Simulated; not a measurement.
# P interstitial in BP, part 2 of 4

What does a P interstitial cost in BP, and how do its neighbours move? It is set in a cell of 32 host atoms, in the charges +2, +1, 0.

DFT PBE, scalar-relativistic, plane waves, PAW. Earlier steps stand in the parts before.

## 5. The log goes on: P interstitial, charge +0, atoms relaxed at the host's cell

The log, continued:

```text
relax step   4: F+E_penalty+E_count = -15341.06436403 eV  Δ(F+E_penalty+E_count) = -3.624e-2 eV  max|allowed force component| = 7.074e-2 eV/Å  Δτ_max = 0.0247 Å  (6 SCF iters, dr2 threshold 5.52e-6 eV, accepted)
SCF iter   1: F=—  HF=-15341.071872 eV  |F-HF|=—  |Δ(HF+E_count)|=         —  Δρ=6.79e-4 (↑5.95e-4 ↓6.79e-4)  dr2=8.85e-3  dr2_m=6.99e-5  M=3.000 μB ∫|m|=3.116 μB  β_m=0.30  ethr=3.60e-5  ⟨swp⟩=3.0  Hψ=405  notcnv=0  defer=58
preconditioner: auto → Resta (q_TF=auto, 2.294 Å⁻¹)  ε∞=5.2  [insulator: Δε(μ)=0.386 eV  Ē_g=10.784 eV  σ=0.010 eV  W_gap=1.00  n_scr=78 (ndim 8)  ℏωp=22.1 eV  f_vac=0.000  D(μ)=0.00/eV (n_scr^D=0)  ε∞_Penn≈5.2]
spin=Collinear: Resta preconditioning applied to the charge; magnetization (m = ρ↑ − ρ↓) channel mixes plain (no charge-response kernel on spin).
SCF iter   2: F=—  HF=-15341.070533 eV  |F-HF|=—  |Δ(HF+E_count)|=   1.34e-3  Δρ=4.52e-4 (↑3.91e-4 ↓4.52e-4)  dr2=3.03e-3  dr2_m=3.81e-5  M=3.000 μB ∫|m|=3.116 μB  β_m=0.53  ethr=6.65e-6  ⟨swp⟩=1.0  Hψ=234  notcnv=0  defer=58
SCF iter   3: F=—  HF=-15341.069807 eV  |F-HF|=—  |Δ(HF+E_count)|=   7.26e-4  Δρ=9.19e-5 (↑7.69e-5 ↓9.19e-5)  dr2=6.20e-5  dr2_m=4.33e-6  M=3.000 μB ∫|m|=3.115 μB  β_m=0.66  ethr=2.28e-6  ⟨swp⟩=2.0  Hψ=238  notcnv=0  defer=58
SCF iter   4: F=—  HF=-15341.069789 eV  |F-HF|=—  |Δ(HF+E_count)|=   1.72e-5  Δρ=1.95e-5 (↑1.50e-5 ↓1.95e-5)  dr2=1.56e-6  dr2_m=4.71e-7  M=3.000 μB ∫|m|=3.115 μB  β_m=0.74  ethr=4.66e-8  ⟨swp⟩=2.0  Hψ=277  notcnv=0  defer=58
SCF iter   5: F=—  HF=-15341.069791 eV  |F-HF|=—  |Δ(HF+E_count)|=   1.26e-6  Δρ=5.49e-6 (↑4.66e-6 ↓5.49e-6)  dr2=1.19e-7  dr2_m=5.58e-8  M=3.000 μB ∫|m|=3.115 μB  β_m=0.87  ethr=7.52e-11  ⟨swp⟩=13.0  Hψ=1226  notcnv=0
iter 6 did not close the SCF: its close was put off for a magnetic moment that had not settled (scf_convergence_deferred on its scf_iter line)
SCF iter   6: F=-15341.069791 eV  HF=-15341.069791 eV  |F-HF|=2.32e-9  |Δ(HF+E_count)|=   1.81e-7  Δρ=9.88e-7 (↑9.88e-7 ↓9.28e-7)  dr2=6.13e-9  dr2_m=1.90e-9  M=3.000 μB ∫|m|=3.115 μB  β_m=0.91  ethr=7.52e-11  ⟨swp⟩=4.0  Hψ=591  notcnv=0
SCF iter   7: F=-15341.069791 eV  HF=-15341.069791 eV  |F-HF|=5.46e-11  |Δ(HF+E_count)|=   5.61e-9  Δρ=2.34e-7 (↑2.34e-7 ↓2.21e-7)  dr2=5.19e-10  dr2_m=7.29e-11  M=3.000 μB ∫|m|=3.115 μB  ethr=4.61e-12  ⟨swp⟩=1.5  Hψ=488  notcnv=0
SCF 5 converged in 7 iterations: F = -15341.069791 eV  dr2 = 5.19e-10
relax step   5: F+E_penalty+E_count = -15341.06979090 eV  Δ(F+E_penalty+E_count) = -5.427e-3 eV  max|allowed force component| = 9.583e-3 eV/Å  Δτ_max = 0.0096 Å  (7 SCF iters, accepted)
SCF converged after 7 iterations
Magnetization: 3.0000 μB (68.0000 up, 65.0000 down)
Absolute magnetization: 3.1220 μB (∫|ρ↑−ρ↓|, with the PAW one-centre terms)
Spin contamination: 0.0061 ħ² per cell (⟨S²⟩ above its minimum at these occupations)
Per-site moments (μB) at R_I (Å): [(0.012662683871350637, 0.8121445339797554), (0.012662683871350616, 0.8121445339797553), (0.004941747995024392, 0.7970937437909069), (0.012662683871350609, 0.8121445339797554), (0.004941747995024385, 0.7970937437909068), (0.02491663770694499, 0.7860273862783886), (0.012662683871350616, 0.8121445339797554), (0.0049417479950243015, 0.7970937437909061), (0.024916637706945046, 0.7860273862783892), (0.012662683871350647, 0.8121445339797553), (0.01266268387135065, 0.8121445339797554), (0.004941747995024342, 0.7970937437909061), (0.004941747995024304, 0.7970937437909063), (0.02491663770694507, 0.7860273862783889), (0.004941747995024423, 0.7970937437909069), (0.02491663770694515, 0.7860273862783892), (0.020477017551043402, 0.7970937437909064), (0.020477017551043395, 0.7970937437909061), (0.08938868924794852, 0.7860273862783889), (0.020477017551043416, 0.7970937437909068), (0.0893886892479486, 0.7860273862783892), (0.020477017551043447, 0.7970937437909069), (0.020477017551043444, 0.7970937437909069), (0.020477017551043315, 0.7970937437909064), (0.08938868924794854, 0.7860273862783892), (0.020477017551043423, 0.7970937437909069), (0.02047701755104338, 0.7970937437909068), (0.08938868924794836, 0.7860273862783886), (0.02047701755104329, 0.7970937437909063), (0.020477017551043322, 0.7970937437909061), (0.020477017551043437, 0.7970937437909069), (0.020477017551043322, 0.7970937437909063), (0.21893656687650803, 0.9149800787392389)]
Free energy (F): -15341.069791 eV
Harris-Foulkes:  -15341.069791 eV  (|F-HF|=5.46e-11)
Internal energy: -15341.069791 eV  (E = F + TS)
E sigma→0 (E₀):  -15341.069791 eV
Fermi energy:    10.447282 eV
--- Per-component energies (eV) ---
  E_band       = 428.745372
  E_kinetic    = 2047.888469
  E_local      = -1096.749086  (includes V_loc(G=0)·N_el)
  E_nonlocal   = 752.030678
  E_hartree    = 287.626210
  E_xc         = -1586.117065
  E_vxc        = -1678.686259  (∫ρ·V_xc dr)
  E_paw        = -10936.888384  (= ΣΔE_a)
  E_vpaw       = -170.991055  (= ΣTr[D̂ρ^β])
  E_aug_tail   = 0.000009  (compensation charges beyond the density's cutoff)
  E_ewald      = -4808.860623
  E_smearing   = -0.000000  (= −TS)
  E_closure    = -0.000000  (closes the sum)
  Σ components = -15341.069791   (vs F -15341.069791, Δ=0.00e0)
--- Forces (eV/Å), atoms counted from 1 ---
  atom   1  B     -0.00000000     0.00000000     0.00000000
  atom   2  B     -0.00000000    -0.00000000     0.00000000
  atom   3  B     -0.00000000    -0.00958333    -0.00000000
  atom   4  B      0.00000000    -0.00000000    -0.00000000
  atom   5  B      0.00000000    -0.00000000    -0.00958333
  atom   6  B      0.00527733     0.00527733     0.00527733
  atom   7  B      0.00000000     0.00000000    -0.00000000
  atom   8  B      0.00000000     0.00958333     0.00000000
  atom   9  B      0.00527733    -0.00527733    -0.00527733
  atom  10  B     -0.00000000    -0.00000000     0.00000000
  atom  11  B     -0.00000000    -0.00000000     0.00000000
  atom  12  B      0.00958333    -0.00000000     0.00000000
  atom  13  B      0.00000000    -0.00000000     0.00958333
  atom  14  B     -0.00527733    -0.00527733     0.00527733
  atom  15  B     -0.00958333     0.00000000     0.00000000
  atom  16  B     -0.00527733     0.00527733    -0.00527733
  atom  17  P     -0.00173499     0.00285346    -0.00285346
  atom  18  P     -0.00173499    -0.00285346     0.00285346
  atom  19  P      0.00837206     0.00837206    -0.00837206
  atom  20  P     -0.00285346    -0.00285346     0.00173499
  atom  21  P      0.00837206    -0.00837206     0.00837206
  atom  22  P      0.00173499     0.00285346     0.00285346
  atom  23  P     -0.00285346     0.00173499    -0.00285346
  atom  24  P      0.00285346    -0.00173499    -0.00285346
  atom  25  P     -0.00837206     0.00837206     0.00837206
  atom  26  P      0.00285346     0.00173499     0.00285346
  atom  27  P      0.00285346     0.00285346     0.00173499
  atom  28  P     -0.00837206    -0.00837206    -0.00837206
  atom  29  P      0.00285346    -0.00285346    -0.00173499
  atom  30  P     -0.00285346    -0.00173499     0.00285346
  atom  31  P      0.00173499    -0.00285346    -0.00285346
  atom  32  P     -0.00285346     0.00285346    -0.00173499
  atom  33  P     -0.00000000     0.00000000    -0.00000000
  max |Σ_I F_I| component: 9.97e-18 eV/Å
--- Band table (eV) ---
  k-point 0 ↑: bands = ["-6.7470", "-4.7547", "-3.6667", "-3.6667", "-3.6667", "-3.0805", "-3.0805", "-3.0805", "-3.0156", "-3.0156", "-2.8694", "-2.8694", "-2.8694", "-1.1636", "-1.1636", "-1.1636", "-0.1254", "1.0573", "1.0573", "2.1313", "2.1313", "2.1313", "2.4471", "2.8224", "3.0903", "3.0903", "3.0903", "3.1531", "3.1531", "3.1675", "3.1675", "3.1675", "4.1318", "4.1318", "4.1318", "4.1831", "4.1831", "4.1831", "4.3122", "4.3122", "4.3122", "4.3299", "4.3299", "5.1914", "5.1914", "5.1914", "5.6064", "5.6064", "5.6064", "7.3143", "7.3143", "7.3143", "7.5162", "7.5162", "7.6965", "7.6965", "7.6965", "7.7375", "7.8202", "7.8202", "7.8202", "8.0690", "9.4929", "9.4929", "9.4929", "10.2548", "10.2548", "10.2548", "10.6581", "10.6581", "11.6664", "11.6664", "11.6664", "12.0857", "13.0864", "13.0864", "13.0942", "13.0942", "13.0942", "13.2099", "13.2099", "13.2099", "13.3708", "13.3708", "13.3708", "14.9748", "14.9748", "14.9748", "15.5123", "15.5808", "15.5808", "15.6948", "15.6948", "15.6948", "15.9766", "15.9766", "15.9766", "16.1139", "16.1377", "16.4155", "16.4155"]
  k-point 0 ↓: bands = ["-6.5299", "-4.6174", "-3.4788", "-3.4788", "-3.4788", "-2.9766", "-2.9766", "-2.9766", "-2.9701", "-2.9701", "-2.8073", "-2.8073", "-2.8073", "-1.0747", "-1.0747", "-1.0747", "0.0655", "1.1383", "1.1383", "2.2757", "2.2757", "2.2757", "2.5700", "3.0226", "3.2193", "3.2193", "3.2193", "3.2460", "3.2460", "3.2460", "3.2641", "3.2641", "4.2408", "4.2408", "4.2408", "4.2830", "4.2830", "4.2830", "4.3940", "4.3940", "4.4614", "4.4614", "4.4614", "5.2681", "5.2681", "5.2681", "5.6925", "5.6925", "5.6925", "7.4164", "7.4164", "7.4164", "7.5734", "7.5734", "7.7530", "7.8154", "7.8154", "7.8154", "7.8719", "7.8719", "7.8719", "8.2299", "9.5749", "9.5749", "9.5749", "10.6398", "10.6398", "10.6398", "10.7683", "10.7683", "11.8123", "11.8123", "11.8123", "12.1801", "13.1893", "13.1893", "13.1893", "13.2379", "13.2379", "13.3204", "13.3204", "13.3204", "13.4837", "13.4837", "13.4837", "15.0913", "15.0913", "15.0913", "15.7087", "15.7295", "15.7295", "15.8262", "15.8262", "15.8262", "16.0236", "16.0236", "16.0236", "16.1718", "16.2669", "16.6521", "16.6521"]
--- Relaxed structure (5 steps of the walk, 5 accepted, 0 SCFs on fresh bases) ---
  F+E_penalty+E_count = -15341.06979090 eV   max|allowed force component| = 9.583e-3 eV/Å
  atoms:
    - { symbol: B, position: [0.0, 0.25, 0.75] }
    - { symbol: B, position: [0.7500000000000001, 0.25, 1.0] }
    - { symbol: B, position: [0.5, 0.24837287769289787, 0.24837287769289787] }
    - { symbol: B, position: [0.25, 0.0, 0.75] }
    - { symbol: B, position: [0.24837287769289787, 0.24837287769289787, 0.5] }
    - { symbol: B, position: [1.0234591234238621, 1.0234591234238621, 1.0234591234238621] }
    - { symbol: B, position: [0.75, 0.0, 0.25] }
    - { symbol: B, position: [0.5, 0.751627122307102, 0.751627122307102] }
    - { symbol: B, position: [0.5000000000000001, -0.023459123423861993, 0.5000000000000001] }
    - { symbol: B, position: [0.25, 0.7500000000000001, 1.0] }
    - { symbol: B, position: [0.0, 0.75, 0.25] }
    - { symbol: B, position: [0.751627122307102, 0.5, 0.751627122307102] }
    - { symbol: B, position: [0.751627122307102, 0.751627122307102, 0.5] }
    - { symbol: B, position: [0.5, 0.5, 0.976540876576138] }
    - { symbol: B, position: [0.24837287769289787, 0.5, 0.24837287769289787] }
    - { symbol: B, position: [-0.023459123423861993, 0.5000000000000001, 0.5000000000000001] }
    - { symbol: P, position: [-0.002631111370536482, 0.5000000000000002, 0.7529820452138982] }
    - { symbol: P, position: [0.7529820452138982, 0.5000000000000002, -0.002631111370536482] }
    - { symbol: P, position: [0.5000000000000001, 0.5000000000000001, 0.2184288253772156] }
    - { symbol: P, position: [0.24701795478610197, 0.24701795478610197, 0.7443868434155655] }
    - { symbol: P, position: [0.2184288253772156, 0.5000000000000001, 0.5000000000000001] }
    - { symbol: P, position: [0.002631111370536482, 0.2556131565844345, 0.002631111370536482] }
    - { symbol: P, position: [0.7443868434155655, 0.24701795478610197, 0.24701795478610197] }
    - { symbol: P, position: [0.5000000000000002, -0.002631111370536482, 0.7529820452138982] }
    - { symbol: P, position: [0.5000000000000001, 0.2184288253772156, 0.5000000000000001] }
    - { symbol: P, position: [0.2556131565844345, 0.002631111370536482, 0.002631111370536482] }
    - { symbol: P, position: [0.002631111370536482, 0.002631111370536482, 0.2556131565844345] }
    - { symbol: P, position: [0.7815711746227846, 0.7815711746227846, 0.7815711746227846] }
    - { symbol: P, position: [0.7529820452138982, -0.002631111370536482, 0.5000000000000002] }
    - { symbol: P, position: [0.5000000000000002, 0.7529820452138982, -0.002631111370536482] }
    - { symbol: P, position: [0.24701795478610197, 0.7443868434155655, 0.24701795478610197] }
    - { symbol: P, position: [-0.002631111370536482, 0.7529820452138982, 0.5000000000000002] }
    - { symbol: P, position: [0.5, 0.5, 0.5] }
--- Löwdin populations: 33 sites ---
  site symbol       q [e]    m [muB]
     0      B      3.6986     0.0510
     1      B      3.6986     0.0510
     2      B      3.6344     0.0302
     3      B      3.6986     0.0510
     4      B      3.6344     0.0302
     5      B      3.7822     0.0579
     6      B      3.6986     0.0510
     7      B      3.6344     0.0302
     8      B      3.7822     0.0579
     9      B      3.6986     0.0510
    10      B      3.6986     0.0510
    11      B      3.6344     0.0302
    12      B      3.6344     0.0302
    13      B      3.7822     0.0579
    14      B      3.6344     0.0302
    15      B      3.7822     0.0579
    16      P      4.2290     0.0415
    17      P      4.2290     0.0415
    18      P      4.2796     0.2592
    19      P      4.2290     0.0415
    20      P      4.2796     0.2592
    21      P      4.2290     0.0415
    22      P      4.2290     0.0415
    23      P      4.2290     0.0415
    24      P      4.2796     0.2592
    25      P      4.2290     0.0415
    26      P      4.2290     0.0415
    27      P      4.2796     0.2592
    28      P      4.2290     0.0415
    29      P      4.2290     0.0415
    30      P      4.2290     0.0415
    31      P      4.2290     0.0415
    32      P      4.3891     0.4467
  spilling = 0.012162 (of n_electrons = 133.000000)
```

Wall time 23 s (4 threads of Arm Neoverse N1, shared host); peak memory 0.59 GiB.

Step by step:

```
step  energy from step 1 (eV/cell)  largest force component (eV/Å)
   1                        0.0000                          3.2173
   2                       -2.2596                          1.2521
   3                       -2.7323                          0.2973
   4                       -2.7685                          0.0707
   5                       -2.7739                          0.0096
```

Step 1 is the start.

The largest move, 0.25 Å, is shared by several atoms, P25 among them.

Total moment 3.00 μB. The largest moments inside atomic spheres (μB): P33 (0.22), P21 (0.09), P25 (0.09), P19 (0.09), P28 (0.09).

## 6. Charge state +1


File input.yaml:

```yaml
crystal:
  lattice:
    - [-4.5481927936, 4.5481927936, -4.5481927936]
    - [4.5481927936, -4.5481927936, -4.5481927936]
    - [-4.5481927936, -4.5481927936, 4.5481927936]
  atoms:
    - { symbol: B, position: [0.0, 0.25, 0.75] }
    - { symbol: B, position: [0.75, 0.25, 1.0] }
    - { symbol: B, position: [0.5, 0.2483728777, 0.2483728777] }
    - { symbol: B, position: [0.25, 0.0, 0.75] }
    - { symbol: B, position: [0.2483728777, 0.2483728777, 0.5] }
    - { symbol: B, position: [1.0234591234, 1.0234591234, 1.0234591234] }
    - { symbol: B, position: [0.75, 0.0, 0.25] }
    - { symbol: B, position: [0.5, 0.7516271223, 0.7516271223] }
    - { symbol: B, position: [0.5, -0.0234591234, 0.5] }
    - { symbol: B, position: [0.25, 0.75, 1.0] }
    - { symbol: B, position: [0.0, 0.75, 0.25] }
    - { symbol: B, position: [0.7516271223, 0.5, 0.7516271223] }
    - { symbol: B, position: [0.7516271223, 0.7516271223, 0.5] }
    - { symbol: B, position: [0.5, 0.5, 0.9765408766] }
    - { symbol: B, position: [0.2483728777, 0.5, 0.2483728777] }
    - { symbol: B, position: [-0.0234591234, 0.5, 0.5] }
    - { symbol: P, position: [-0.0026311114, 0.5, 0.7529820452] }
    - { symbol: P, position: [0.7529820452, 0.5, -0.0026311114] }
    - { symbol: P, position: [0.5, 0.5, 0.2184288254] }
    - { symbol: P, position: [0.2470179548, 0.2470179548, 0.7443868434] }
    - { symbol: P, position: [0.2184288254, 0.5, 0.5] }
    - { symbol: P, position: [0.0026311114, 0.2556131566, 0.0026311114] }
    - { symbol: P, position: [0.7443868434, 0.2470179548, 0.2470179548] }
    - { symbol: P, position: [0.5, -0.0026311114, 0.7529820452] }
    - { symbol: P, position: [0.5, 0.2184288254, 0.5] }
    - { symbol: P, position: [0.2556131566, 0.0026311114, 0.0026311114] }
    - { symbol: P, position: [0.0026311114, 0.0026311114, 0.2556131566] }
    - { symbol: P, position: [0.7815711746, 0.7815711746, 0.7815711746] }
    - { symbol: P, position: [0.7529820452, -0.0026311114, 0.5] }
    - { symbol: P, position: [0.5, 0.7529820452, -0.0026311114] }
    - { symbol: P, position: [0.2470179548, 0.7443868434, 0.2470179548] }
    - { symbol: P, position: [-0.0026311114, 0.7529820452, 0.5] }
    - { symbol: P, position: [0.5, 0.5, 0.5] }
  host:
    lattice:
      - [0.0, 2.2740963968, 2.2740963968]
      - [2.2740963968, 0.0, 2.2740963968]
      - [2.2740963968, 2.2740963968, 0.0]
    atoms:
      - { symbol: B, position: [0.0, 0.0, 0.0] }
      - { symbol: P, position: [0.25, 0.25, 0.25] }
total_charge: 1
basis:
  ecutwfc: 420
  xc_grid: 2
kpoints:
  mp_grid: { grid: [1, 1, 1], shift: [0.0, 0.0, 0.0] }
hamiltonian:
  xc: pbe
scf:
  occupations: { method: gaussian, width: 0.01 }
output:
  forces: true
  stress: false
  eigenvalues: true
  charged_corrections:
    defect_position: [0.5, 0.5, 0.5]
    epsilon: [[9.2563, 0.0, 0.0], [0.0, 9.2563, 0.0], [0.0, 0.0, 9.2563]]
relax:
  adjacent_minimum: "off"
  f_tol: 0.025
  max_steps: 45
```

The run is started by

```
dft run input.yaml --threads 4 --pin off --max-ram 8192MiB --backend cpu --events-out ev --progress --plain --runs-dir out
```

Output, cut to the lines that bear on the results:

```text
Warning: RAYON_NUM_THREADS=4 ignored (pool sized by the plan → 4); use --threads N
[...]
Pseudopotentials: kind: paw
Pseudopotential: B, paw, valence charge 3, recommended cutoff 420 eV (normal), B.paw
Pseudopotential: P, paw, valence charge 5, recommended cutoff 420 eV (normal), P.paw
Functional definition: PBE
[...]
Crystal: 33 atoms, lattice volume = 376.337 Å³
[...]
relax step   2: F+E_penalty+E_count = -15351.25294638 eV  Δ(F+E_penalty+E_count) = -2.670e-2 eV  max|allowed force component| = 7.565e-2 eV/Å  Δτ_max = 0.0161 Å  (6 SCF iters, dr2 threshold 1.85e-6 eV, accepted)
[...]
relax step   3: F+E_penalty+E_count = -15351.25970118 eV  Δ(F+E_penalty+E_count) = -6.755e-3 eV  max|allowed force component| = 1.561e-2 eV/Å  Δτ_max = 0.0100 Å  (6 SCF iters, accepted)
SCF converged after 6 iterations
Free energy (F): -15351.259701 eV
[...]
```

(Part 2 of 4 ends here.)
